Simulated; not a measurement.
# Cl on Cu (Copper) (111), part 3 of 4

Aim: for Cu (Copper), compare the adsorption sites of Cl.

DFT PBE, scalar-relativistic, plane waves, PAW.

### 4 Cl put at a bridge (Cu-Cu) site

input.yaml reads:

```yaml
crystal:
  lattice:
    - [5.1332392107, 0.0, 0.0]
    - [-2.5666196053, 4.4455155601, 0.0]
    - [0.0, 0.0, 25.2869083969]
  atoms:
    - { symbol: Cu, position: [0.3333333333, 0.1666666667, 0.3361423178] }
    - { symbol: Cu, position: [0.3333333333, 0.6666666667, 0.3361423178] }
    - { symbol: Cu, position: [0.8333333333, 0.1666666667, 0.3361423178] }
    - { symbol: Cu, position: [0.8333333333, 0.6666666667, 0.3361423178] }
    - { symbol: Cu, position: [0.6666666667, 0.3333333333, 0.4190166693] }
    - { symbol: Cu, position: [0.6666666667, 0.8333333333, 0.4190166693] }
    - { symbol: Cu, position: [0.1666666667, 0.3333333333, 0.4190166693] }
    - { symbol: Cu, position: [0.1666666667, 0.8333333333, 0.4190166693] }
    - { symbol: Cu, position: [0.0, 0.5, 0.5006798491] }
    - { symbol: Cu, position: [0.0, 0.0, 0.5006798491] }
    - { symbol: Cu, position: [0.5, 0.5, 0.5006798491] }
    - { symbol: Cu, position: [0.5, 0.0, 0.5006798491] }
    - { symbol: Cu, position: [0.3333333333, 0.6666666667, 0.5823943372] }
    - { symbol: Cu, position: [0.3333333333, 0.1666666667, 0.5823943372] }
    - { symbol: Cu, position: [0.8333333333, 0.6666666667, 0.5823943372] }
    - { symbol: Cu, position: [0.8333333333, 0.1666666667, 0.5823943372] }
    - { symbol: Cl, position: [0.0833333333, 0.1666666667, 0.6599048011] }
basis:
  ecutwfc: 420
kpoints:
  mp_grid: { grid: [6, 6, 1] }
hamiltonian:
  xc: pbe
scf:
  occupations: { method: gaussian, width: 0.1 }
output:
  forces: true
  eigenvalues: true
  write_density: true
  write_potential: true
  elf: true
  volumetric_format: npy
relax:
  adjacent_minimum: "off"
  f_tol: 0.03
  max_steps: 70
  constraints: [{ sites: [0, 1, 2, 3, 4, 5, 6, 7] }]
efield:
  axis: 3
  dipole_correction: true
```

Command:

```bash
dft run input.yaml --threads 4 --pin off --max-ram 10240MiB --backend cpu --events-out ev --progress --plain --runs-dir out
```

The program printed:

```text
[... 72 lines left out ...]
SCF 4 converged in 7 iterations: F = -107080.155273 eV  dr2 = 4.69e-10
relax step   4: F+E_penalty+E_count = -107080.15527281 eV  Δ(F+E_penalty+E_count) = -2.207e-6 eV  max|allowed force component| = 1.878e-2 eV/Å  Δτ_max = 0.0000 Å  (7 SCF iters, accepted)
WARN: The output density's exchange-correlation potential varies sharply where the density is thin. Do not read a vacuum level from v_tot or v_xc, or from such a field of the output density. On a cell that repeats whose density bears no net charge and no dipole along the vacuum's axis use v_es (v_loc + v_h of the components); under efield.dipole_correction with no amplitude use v_es + v_field, which holds any external_charges[].barrier, or the levels of the report's work_function block, which leave it out; under a non-zero efield.amplitude the vacuum is tilted and has no level; on a cell that repeats and bears such a dipole with no correction it is tilted too, and efield.dipole_correction with no amplitude gives each side of its ramp a level where efield: is served; in a cell that repeats whose density bears a net charge (total_charge, or a fill off its count) it is curved and has none; of a slab under crystal.periodic whose density bears no net charge use v_es, which has a level on each side, short of where the two are joined; of another it falls or rises all the way out and has none; of a slab beside external_charges read slab_vacuum_level instead, which it has where they leave it neutral. The grid or the basis barely resolves most such structure, and the values can differ between equally converged runs; as a rule a tighter scf.convergence.dr2_threshold does not remove it. Where the density itself ripples (under the LDA too) a higher basis.ecutwfc lessens it. The files hold the spikes' plane waves up to the density's cutoff. Files: v_tot_of_output_density and the like, and their columns of v_z.tsv (output.write_potential); v_xc_of_output_density and the like, and their columns of v_comp_z.tsv (output.write_potential_components). Measured: with its Gaussian average of σ = 0.25 Å subtracted twice, the exchange-correlation potential is over 0.1 eV at 345 of the grid points where the equally averaged density (valence and model cores) is under 1e-3 e/Å³, and 0.395 eV at the most among them, at an averaged density of 9.3e-4 e/Å³. The input density's (outcome.potential() and, of a run that writes arrays, v_tot and v_xc) is over 0.1 eV, so measured, at 342 points of its own thin density, 0.394 eV at the most. See output.write_potential in the manual, Limitations
SCF converged after 7 iterations
Free energy (F): -107080.155273 eV
Harris-Foulkes:  -107080.155273 eV  (|F-HF|=1.26e-8)
Internal energy: -107080.111240 eV  (E = F + TS)
E sigma→0 (E₀):  -107080.133257 eV
Entropy (-TS):   -0.044033 eV (-2.590 meV/atom)
Fermi energy:    2.388808 eV
Dipole field:    D = -0.027331 V/Å  (p = -0.087156 e·Å, saw-weighted, corrected)
Work function:   Φ+ = 5.5252 eV   Φ− = 4.8340 eV
Levels:          The Fermi level and band energies are counted from a zero that moves with the ramp; work functions are not
--- Per-component energies (eV) ---
  E_band       = -10081.312257
  E_kinetic    = 4954.411331
  E_local      = -785733.607321  (includes V_loc(G=0)·N_el)
  E_nonlocal   = 6288.849986
  E_hartree    = 386819.893494
  E_xc         = -1530.473624
  E_vxc        = -1957.971853  (∫ρ·V_xc dr)
  E_paw        = -27286.431203  (= ΣΔE_a)
  E_vpaw       = -7265.523903  (= ΣTr[D̂ρ^β])
  E_aug_tail   = 0.004446  (compensation charges beyond the density's cutoff)
  E_efield     = 0.001191  (sawtooth field / dipole correction)
  E_vefield    = -7.263169  (∫n·V_field dr)
  E_ewald      = 309407.240459
  E_smearing   = -0.044033  (= −TS)
  E_closure    = -0.000000  (closes the sum)
  Σ components = -107080.155273   (vs F -107080.155273, Δ=0.00e0)
--- Forces (eV/Å), atoms counted from 1 ---
  atom   1  Cu     0.02945590    -0.00102694     0.08422857
  atom   2  Cu     0.00000000     0.01991592     0.05564371
  atom   3  Cu    -0.02945590    -0.00102694     0.08422857
  atom   4  Cu    -0.00000000    -0.01500338     0.07570773
  atom   5  Cu    -0.00000000    -0.02866026    -0.10180085
  atom   6  Cu    -0.05466384     0.00548098    -0.06721448
  atom   7  Cu     0.00000000     0.01793805    -0.09065579
  atom   8  Cu     0.05466384     0.00548098    -0.06721448
  atom   9  Cu    -0.00221443     0.00287483    -0.00092976
  atom  10  Cu    -0.00000000    -0.00596178     0.00267484
  atom  11  Cu     0.00221443     0.00287483    -0.00092976
  atom  12  Cu     0.00000000     0.00508281     0.00340914
  atom  13  Cu    -0.00000000    -0.00433248     0.00551784
  atom  14  Cu    -0.01450609     0.00388540     0.01683504
  atom  15  Cu    -0.00000000    -0.00595648     0.00245182
  atom  16  Cu     0.01450609     0.00388540     0.01683504
  atom  17  Cl    -0.00000000    -0.00545142    -0.01878069
  max |Σ_I F_I| component: 6.50e-6 eV/Å
--- Band table (eV; the first three rows and the last of 13) ---
  k-point 0: bands = ["-110.0901", "-110.0797", "-110.0588", "-110.0543", "-110.0534", "-110.0519", "-110.0500", "-110.0026", "-109.9736", "-109.9690", "-109.8218", "-109.8192", "-109.8116", "-109.8088", "-109.8036", "-109.7594", "-67.4914", "-67.4853", "-67.4842", "-67.4806", "-67.4770", "-67.4717", "-67.4700", "-67.4511", "-67.4429", "-67.4401", "-67.4329", "-67.4286", "-67.4209", "-67.4200", "-67.4176", "-67.4127", "-67.4091", "-67.3994", "-67.3961", "-67.3937", "-67.3907", "-67.3845", "-67.3836", "-67.3768", "-67.3737", "-67.3617", "-67.3578", "-67.3392", "-67.3097", "-67.3038", "-67.2592", "-67.2554", "-67.2552", "-67.2485", "-67.2135", "-67.2012", "-67.2004", "-67.1968", "-67.1795", "-67.1790", "-67.1729", "-67.1551", "-67.1481", "-67.1388", "-67.1318", "-67.1292", "-67.1197", "-67.0842", "-13.0663", "-6.4310", "-5.1786", "-3.6307", "-2.7458", "-2.4023", "-2.3955", "-2.3598", "-2.2915", "-2.2118", "-2.1962", "-2.1169", "-2.0538", "-2.0390", "-1.7895", "-1.7852", "-1.7629", "-1.7165", "-1.6944", "-1.6933", "-1.5099", "-1.4569", "-1.3915", "-1.2835", "-1.2358", "-1.0668", "-0.7380", "-0.6468", "-0.6060", "-0.5583", "-0.5405", "-0.5354", "-0.5241", "-0.4607", "-0.4605", "-0.4236", "-0.4203", "-0.3998", "-0.3822", "-0.3756", "-0.3656", "-0.2736", "-0.2714", "-0.2140", "-0.1874", "-0.1705", "-0.1705", "-0.1468", "-0.1351", "0.0539", "0.0824", "0.0961", "0.1654", "0.2035", "0.2980", "0.3443", "0.3503", "0.4585", "0.4610", "0.5543", "0.5820", "0.6043", "0.6519", "0.7179", "0.7361", "0.7582", "0.7694", "0.8377", "0.8551", "0.8627", "0.8693", "0.9008", "0.9043", "0.9074", "0.9129", "0.9208", "0.9357", "0.9666", "0.9804", "0.9843", "1.0194", "1.0695", "1.0728", "1.0990", "1.1354", "1.1378", "1.1392", "1.6331", "2.2241", "2.2459", "2.3011", "2.8770", "3.1907", "3.2830", "3.4503", "3.7563", "3.8434", "3.9110", "3.9863", "4.0688", "4.6977", "6.6758", "6.7335", "6.7744", "6.8257", "7.4109", "7.5520", "7.7071", "7.7135", "8.0742", "8.3033", "8.5984", "8.6893", "8.9080", "9.5185", "9.7075", "9.7482", "9.8742", "10.3246", "11.1358", "11.3237", "11.4310", "11.5781"]
[... 3 lines left out ...]
--- Relaxed structure (4 steps of the walk, 4 accepted, 0 SCFs on fresh bases) ---
  F+E_penalty+E_count = -107080.15527281 eV   max|allowed force component| = 1.878e-2 eV/Å
  atoms:
    - { symbol: Cu, position: [0.3333333333499999, 0.1666666667, 0.3361423177999999] }
    - { symbol: Cu, position: [0.3333333333499999, 0.6666666667000001, 0.3361423177999999] }
    - { symbol: Cu, position: [0.83333333335, 0.1666666667, 0.3361423177999999] }
    - { symbol: Cu, position: [0.8333333333499999, 0.6666666667000001, 0.3361423177999999] }
    - { symbol: Cu, position: [0.6666666666499999, 0.3333333333, 0.4190166692999999] }
    - { symbol: Cu, position: [0.6666666666499999, 0.8333333333, 0.4190166692999999] }
    - { symbol: Cu, position: [0.16666666664999993, 0.33333333330000003, 0.4190166692999999] }
    - { symbol: Cu, position: [0.1666666666499999, 0.8333333333000001, 0.4190166692999999] }
    - { symbol: Cu, position: [-0.0013432945435213062, 0.4977785176949761, 0.5008278428702811] }
    - { symbol: Cu, position: [0.0006535234110089387, 0.0013070468220179414, 0.5001776770075931] }
    - { symbol: Cu, position: [0.49912181223849716, 0.4977785176949761, 0.5008278428702811] }
    - { symbol: Cu, position: [0.5005119021425228, 0.0010238042850457274, 0.5025643994665148] }
    - { symbol: Cu, position: [0.3321825275763991, 0.6643650551527984, 0.5813705680135688] }
    - { symbol: Cu, position: [0.3380694901024771, 0.16558445116928525, 0.5841971728081629] }
    - { symbol: Cu, position: [0.8338102651295634, 0.6676205302591272, 0.5806152220353561] }
    - { symbol: Cu, position: [0.827514961066808, 0.16558445116928527, 0.5841971728081629] }
    - { symbol: Cl, position: [0.08022553101830959, 0.1604510620366192, 0.6599414431019034] }
```

Wall time 6.9 min (4 threads of AMD EPYC (Zen 3), shared host); peak memory 2.7 GiB.

Over 4 steps the energy fell by 0.027 eV, and no atom moved more than 0.05 Å.

This gives work function 5.53 eV (top face), 4.83 eV (bottom face); dipole along +c -0.087 e·Å per cell.

The maps below are laid out on this run's own conventional cell (a, b, c = 8.891, 5.133, 25.287 Å).

Density in a lattice plane of the grid's cell (edges 8.89 and 25.29 Å, at 0.000 of the third edge), which holds Cu and Cl.

Ten even steps from ' ' (-0.01 e/Å³) to '@' (69.13 e/Å³):
```
                
                
                
                
                
                
  ..      ..    
                
                
@@      @@      
                
                
                
                
                
                
                
                
                
                
```
Columns run along the first of these edges and rows up along the second, over one cell in 8 and 20 even steps from the bottom left corner. Atoms in the plane (fractional): Cu at (0.67, 0.66), Cu at (0.17, 0.66), Cu at (0.33, 0.58), Cu at (0.83, 0.58), Cu at (1.00, 0.50), Cu at (0.50, 0.50), Cu at (0.67, 0.42), Cu at (0.17, 0.42), Cl at (0.92, 0.34).

ELF in the same plane.

Ten even steps from '0' (0.00) to '9' (0.93):
```
00000000
00000000
00000000
00000000
00000000
21123112
23122312
22122212
22112211
92229222
22122212
12123212
90000027
81000038
00000000
00000000
00000000
00000000
00000000
00000000
```
Columns run along the first of these edges and rows up along the second, over one cell in 8 and 20 even steps from the bottom left corner. Atoms in the plane (fractional): Cu at (0.67, 0.66), Cu at (0.17, 0.66), Cu at (0.33, 0.58), Cu at (0.83, 0.58), Cu at (1.00, 0.50), Cu at (0.50, 0.50), Cu at (0.67, 0.42), Cu at (0.17, 0.42), Cl at (0.92, 0.34).

Both are smooth fields of the valence electrons: close to the nuclei they are not physical.

Outside the cores ELF peaks at 0.90 beside Cl, off the lines to its neighbours, 0.8 Å from Cl.

(Continued in part 4 of 4.)
